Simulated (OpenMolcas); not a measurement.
# Lu⁺: CASSCF and CASPT2 terms and fine-structure levels

Which level of Lu⁺ lies lowest, and where do the others fall? The reference wave functions come first, then spin-orbit coupling, then second-order correlation under several settings.

Method: state-averaged CASSCF and CASPT2, spin-orbit coupling by RASSI with atomic mean-field integrals. Code: OpenMolcas 26.06.

## (1) Starting point

| Quantity | Value |
| --- | --- |
| Species | Lu⁺ (lutetium, Z = 71, 70 electrons) |
| Basis | ANO-R2 [8s6p5d3f1g], 81 functions |
| Scalar Hamiltonian | X2C, finite nucleus |
| Inactive shells | 1s 2s 2p 3s 3p 3d 4s 4p 4d 4f 5s 5p |
| Active space | 2 electrons in 6 orbitals (5d 6s) |
| Some configurations of this space | 6s2, 5d 6s, 5d2 |
| Orbitals | optimised for the highest spin of each parity, averaged over the low roots |

Outer shells as boxes (Hund's rule):

6s2
```
6s [↑↓]
```

5d 6s
```
5d [↑ ][  ][  ][  ][  ]
6s [↑ ]
```

5d2
```
5d [↑ ][↑ ][  ][  ][  ]
```

The work runs as a chain of OpenMolcas steps in one folder; each step below is one input file. Labels, J, g values, rates, χT and fits are worked out afterwards by a script from the matrices that RASSI stores.

## (2) GATEWAY and SEWARD: basis and integrals

The input, a.inp:

```
&GATEWAY
Coord
1

Lu 0.0 0.0 0.0
Basis=ANO-R2
Group=XYZ
NoMove
AngMom=0.0 0.0 0.0
AMFI
&SEWARD
```

On the command line:

```sh
OMP_NUM_THREADS=1 MOLCAS_MEM=2252 MOLCAS_PROJECT=a pymolcas a.inp > a.log
```

The log of the run:

```text
Basis set label: LU.ANO-R...8S6P5D3F1G.

      Electronic valence basis set:
      ------------------
      Associated Effective Charge  71.000000 au
      Associated Actual Charge     71.000000 au
      Nuclear Model: Finite nucleus - Gaussian distribution
        Gaussian exponent, Xi/bohr**(-2):  1.52622E+08

      Shell  nPrim  nBasis  Cartesian Spherical Contaminant
         s      25       8        X
         p      20       6        X
         d      15       5                 X
         f      10       3                 X
         g       5       1                 X
                  Relativistic X2C integrals
                  Atomic mean-field integrals
```

## (3) Reference wave functions, triplets of even parity, 15 roots

The input, a.inp:

```
&RASSCF
FileOrb=start.orb
Symmetry=1
Spin=3
nActEl=2 0 0
Inactive=15 19
Ras2=6 0
CIRoot=15 15 1
SDav=15
CIMx=300
Iter=120 100
PrWF=0.3
OrbListing=Nothing
MaxOrb=0
Atom
>>> COPY $Project.JobIph JOB001
```

On the command line:

```sh
OMP_NUM_THREADS=1 MOLCAS_MEM=2252 MOLCAS_PROJECT=a pymolcas a.inp > a.log
```

start.orb holds the contracted functions of the basis, ordered by shell, or the orbitals of the step before.

The log of the run, shortened:

```text
[...]
      Number of active orbitals                  6
[...]
      Spin quantum number                      1.0
[...]
      Active orbitals                            6   0
[...]
      Number of CSFs                            15
      Number of root(s) required                15
[...]
      Convergence after  4 iterations
[...]
      Natural orbitals and occupation numbers for root  1
      sym 1:   0.000000  -0.000000   0.000000   1.000000   0.000000   1.000000
      Natural orbitals and occupation numbers for root  2
      sym 1:   1.000000  -0.000000  -0.000000   0.000000  -0.000000   1.000000
      Natural orbitals and occupation numbers for root  3
      sym 1:   0.000000   1.000000   0.000000  -0.000000   0.000000   1.000000
::    RASSCF root number  1 Total energy: -14558.28055616
::    RASSCF root number  2 Total energy: -14558.28055616
::    RASSCF root number  3 Total energy: -14558.28055616
[...]
::    RASSCF root number 12 Total energy: -14558.19994762
::    RASSCF root number 13 Total energy: -14558.16801471
::    RASSCF root number 14 Total energy: -14558.16801471
::    RASSCF root number 15 Total energy: -14558.16801471
```

## (4) CASSCF: singlets of even parity, 21 roots

The input, a.inp:

```
&RASSCF
FileOrb=start.orb
Symmetry=1
Spin=1
nActEl=2 0 0
Inactive=15 19
Ras2=6 0
CIRoot=21 21 1
SDav=21
CIMx=300
Iter=120 100
PrWF=0.3
OrbListing=Nothing
MaxOrb=0
Atom
CIOnly
>>> COPY $Project.JobIph JOB002
```

The log of the run, shortened:

```text
[...]
      Number of active orbitals                  6
[...]
      Spin quantum number                      0.0
[...]
      Active orbitals                            6   0
[...]
      Number of CSFs                            21
      Number of root(s) required                21
[...]
      Natural orbitals and occupation numbers for root  1
      sym 1:   0.015091   0.015091   0.015091   0.015091   0.015091   1.924544
      Natural orbitals and occupation numbers for root  2
      sym 1:   0.013281   0.076085   0.037557   1.146032   0.095507   0.631537
      Natural orbitals and occupation numbers for root  3
      sym 1:   1.011843   0.001222   0.008675   0.081959   0.063164   0.833137
::    RASSCF root number  1 Total energy: -14558.33111139
::    RASSCF root number  2 Total energy: -14558.25606448
::    RASSCF root number  3 Total energy: -14558.25606448
[...]
::    RASSCF root number 18 Total energy: -14558.15600365
::    RASSCF root number 19 Total energy: -14558.15600365
::    RASSCF root number 20 Total energy: -14558.15600365
::    RASSCF root number 21 Total energy: -14558.08715383
```

CIOnly: the orbitals of an earlier block are kept, and only the CI is solved.

## (5) RASSI: spin-orbit coupling between the states

The input, a.inp:

```
&RASSI
NrOfJobIphs=2 15 20
1 2 3 4 5 6 7 8 9 10 11 12 13 14 15
1 2 3 4 5 6 7 8 9 10 11 12 13 14 15 16 17 18 19 20
IphNames
JOB001
JOB002
EJob
SpinOrbit
DIPRint=1.0
SOCoupling=1000.0
Subsets=2
MEES
Property=10
'ANGMOM' 1 'ANGMOM' 2 'ANGMOM' 3 'MLTPL  1' 1 'MLTPL  1' 2 'MLTPL  1' 3
'AMFI' 1 'AMFI' 2 'AMFI' 3 'MLTPL  2' 6
SOProperty=3
'ANGMOM' 1 'ANGMOM' 2 'ANGMOM' 3
```

The log of the run:

```text
SPIN-FREE ENERGIES:
  (Shifted by EMIN (a.u.) =     -14558.3311113898)

 SF State       Relative EMIN(au)   Rel lowest level(eV)    D:o, cm**(-1)      L_eff

    16             0.0000000000        0.0000000000              0.0000         0.0
     2             0.0505552322        1.3756779493          11095.5909         2.0
     3             0.0505552322        1.3756779493          11095.5909         2.0
     4             0.0505552322        1.3756779493          11095.5909         2.0
     5             0.0505552322        1.3756779493          11095.5909         2.0
     1             0.0505552322        1.3756779493          11095.5909         2.0
    17             0.0750469092        2.0421304329          16470.8927         2.0
    18             0.0750469092        2.0421304329          16470.8927         2.0
    19             0.0750469092        2.0421304329          16470.8927         2.0
    20             0.0750469092        2.0421304329          16470.8927         2.0
    21             0.0750469092        2.0421304329          16470.8927         2.0
    12             0.1311637723        3.5691480686          28787.1206         3.0
     6             0.1311637723        3.5691480686          28787.1206         3.0
     7             0.1311637723        3.5691480686          28787.1206         3.0
     8             0.1311637723        3.5691480686          28787.1206         3.0
     9             0.1311637723        3.5691480686          28787.1206         3.0
    10             0.1311637723        3.5691480686          28787.1206         3.0
    11             0.1311637723        3.5691480686          28787.1206         3.0
    13             0.1630966797        4.4380867479          35795.5837         1.0
    14             0.1630966797        4.4380867479          35795.5837         1.0
    15             0.1630966797        4.4380867479          35795.5837         1.0
    22             0.1729257760        4.7055500816          37952.8209         4.0
    23             0.1729257760        4.7055500816          37952.8209         4.0
    24             0.1729257760        4.7055500816          37952.8209         4.0
    25             0.1729257760        4.7055500816          37952.8209         4.0
    26             0.1729257760        4.7055500816          37952.8209         4.0
    27             0.1729257760        4.7055500816          37952.8209         4.0
    28             0.1729257760        4.7055500816          37952.8209         4.0
    29             0.1729257760        4.7055500816          37952.8209         4.0
    30             0.1729257760        4.7055500816          37952.8209         4.0
    31             0.1751077349        4.7649242086          38431.7056         2.0
    32             0.1751077349        4.7649242086          38431.7056         2.0
    33             0.1751077349        4.7649242086          38431.7056         2.0
    34             0.1751077349        4.7649242086          38431.7056         2.0
    35             0.1751077349        4.7649242086          38431.7056         2.0
     Dipole printing threshold changed to   1.00000000E+00
Eigenvalues of complex Hamiltonian:
   -----------------------------------
  (Shifted by EMIN (a.u.) =     -14558.3311113898)

 SO State       Relative EMIN(au)   Rel lowest level(eV)    D:o, cm**(-1)     J-value

     1            -0.0000262193        0.0000000000              0.0000         0.0
     2             0.0441214492        1.2013192598           9689.2933         0.7
     3             0.0441214492        1.2013192598           9689.2933         0.9
     4             0.0441214492        1.2013192598           9689.2933         0.7
     5             0.0475388518        1.2943115220          10439.3264         1.6
     6             0.0475388518        1.2943115220          10439.3264         1.1
     7             0.0475388518        1.2943115220          10439.3264         1.8
     8             0.0475388518        1.2943115220          10439.3264         1.4
     9             0.0475388518        1.2943115220          10439.3264         1.7
    10             0.0548444208        1.4931061803          12042.7135         2.3
    11             0.0548444208        1.4931061803          12042.7135         1.7
    12             0.0548444208        1.4931061803          12042.7135         2.6
    13             0.0548444208        1.4931061803          12042.7135         2.2
    14             0.0548444208        1.4931061803          12042.7135         2.7
    15             0.0548444208        1.4931061803          12042.7135         2.5
    16             0.0548444208        1.4931061803          12042.7135         2.5
    17             0.0756447869        2.0591129772          16607.8662         1.3
    18             0.0756447869        2.0591129772          16607.8662         1.6
    19             0.0756447869        2.0591129772          16607.8662         1.1
    20             0.0756447869        2.0591129772          16607.8662         1.8
    21             0.0756447869        2.0591129772          16607.8662         1.9
    22             0.1220537533        3.3219652854          26793.4570         1.6
    23             0.1220537533        3.3219652854          26793.4570         1.7
    24             0.1220537533        3.3219652854          26793.4570         1.2
    25             0.1220537533        3.3219652854          26793.4570         1.7
    26             0.1220537533        3.3219652854          26793.4570         1.5
    27             0.1290191780        3.5115041473          28322.1910         2.5
    28             0.1290191780        3.5115041473          28322.1910         2.4
    29             0.1290191780        3.5115041473          28322.1910         2.0
    30             0.1290191780        3.5115041473          28322.1910         2.6
    31             0.1290191780        3.5115041473          28322.1910         2.7
    32             0.1290191780        3.5115041473          28322.1910         2.2
    33             0.1290191780        3.5115041473          28322.1910         2.3
    34             0.1370842638        3.7309663139          30092.2727         3.2
    35             0.1370842638        3.7309663139          30092.2727         3.4
    36             0.1370842638        3.7309663139          30092.2727         3.5
    37             0.1370842638        3.7309663139          30092.2727         2.1
    38             0.1370842638        3.7309663139          30092.2727         3.5
    39             0.1370842638        3.7309663139          30092.2727         3.1
    40             0.1370842638        3.7309663139          30092.2727         2.9
    41             0.1370842638        3.7309663139          30092.2727         3.1
Weights of the five most important spin-orbit-free states for each spin-orbit state.

 SO State  Total energy (au)           Spin-free states, spin, and weights
 -------------------------------------------------------------------------------------------------------
    1        -0.000026      16 0.0  0.9998   14 1.0  0.0001   15 1.0  0.0001   13 1.0  0.0001    2 1.0  0.0000
    2         0.044121       5 1.0  0.2962    4 1.0  0.2906    2 1.0  0.1766    3 1.0  0.1286    1 1.0  0.1081
    3         0.044121       3 1.0  0.2465    1 1.0  0.2256    2 1.0  0.2081    5 1.0  0.1949    4 1.0  0.1249
    4         0.044121       1 1.0  0.2663    3 1.0  0.2250    2 1.0  0.2153    4 1.0  0.1845    5 1.0  0.1089
    5         0.047539       5 1.0  0.5176    3 1.0  0.1441    1 1.0  0.1410    2 1.0  0.1195    4 1.0  0.0479
    6         0.047539       4 1.0  0.6106    3 1.0  0.1176    2 1.0  0.1147    1 1.0  0.0780    5 1.0  0.0491
    7         0.047539       1 1.0  0.3299    5 1.0  0.2151    3 1.0  0.1747    4 1.0  0.1566    2 1.0  0.0939
    8         0.047539       1 1.0  0.3906    3 1.0  0.1625    5 1.0  0.1479    2 1.0  0.1384    4 1.0  0.1306
    9         0.047539       2 1.0  0.5035    3 1.0  0.3711    5 1.0  0.0404    1 1.0  0.0306    4 1.0  0.0245
   10         0.054844       4 1.0  0.4380    5 1.0  0.4309    3 1.0  0.0632    2 1.0  0.0437    1 1.0  0.0243
   11         0.054844       4 1.0  0.4628    5 1.0  0.4326    2 1.0  0.0567    1 1.0  0.0259    3 1.0  0.0221
   12         0.054844       3 1.0  0.3800    5 1.0  0.2060    2 1.0  0.1779    4 1.0  0.1422    1 1.0  0.0941
```

These steps: 12 s of run time, 1 thread of Arm Neoverse V1, shared host.

The roots that group into whole terms:

```csv
configuration,term,E (eV)
6s2,1S,0.0000
5d 6s,3D,1.3757
5d 6s,1D,2.0421
5d2,3F,3.5691
5d2,3P,4.4381
5d2,1G,4.7056
5d2,1D,4.7649
```

Fine-structure levels, from the RASSI matrices grouped by J:

```json
{"Configuration": "6s2", "Term": "1S", "J": "0", "E (eV)": "0.0000", "g": "", "Leading %": "100", "Second": ""}
{"Configuration": "5d 6s", "Term": "3D", "J": "1", "E (eV)": "1.2013", "g": "0.499", "Leading %": "100", "Second": ""}
{"Configuration": "5d 6s", "Term": "3D", "J": "2", "E (eV)": "1.2943", "g": "1.162", "Leading %": "97", "Second": "3 1D"}
{"Configuration": "5d 6s", "Term": "3D", "J": "3", "E (eV)": "1.4931", "g": "1.334", "Leading %": "100", "Second": ""}
{"Configuration": "5d 6s", "Term": "1D", "J": "2", "E (eV)": "2.0591", "g": "1.004", "Leading %": "97", "Second": "3 3D"}
{"Configuration": "5d2", "Term": "3F", "J": "2", "E (eV)": "3.3220", "g": "0.672", "Leading %": "98", "Second": ""}
{"Configuration": "5d2", "Term": "3F", "J": "3", "E (eV)": "3.5115", "g": "1.084", "Leading %": "100", "Second": ""}
{"Configuration": "5d2", "Term": "3F", "J": "4", "E (eV)": "3.7310", "g": "1.247", "Leading %": "99", "Second": ""}
{"Configuration": "5d2", "Term": "3P", "J": "0", "E (eV)": "4.3228", "g": "", "Leading %": "100", "Second": ""}
{"Configuration": "5d2", "Term": "3P", "J": "1", "E (eV)": "4.3804", "g": "1.501", "Leading %": "100", "Second": ""}
{"Configuration": "5d2", "Term": "3P", "J": "2", "E (eV)": "4.4328", "g": "1.420", "Leading %": "84", "Second": "16 1D"}
{"Configuration": "5d2", "Term": "1G", "J": "4", "E (eV)": "4.7202", "g": "1.004", "Leading %": "99", "Second": ""}
{"Configuration": "5d2", "Term": "1D", "J": "2", "E (eV)": "4.8519", "g": "1.076", "Leading %": "83", "Second": "16 3P"}
```

(Continued in part 2 of 3.)
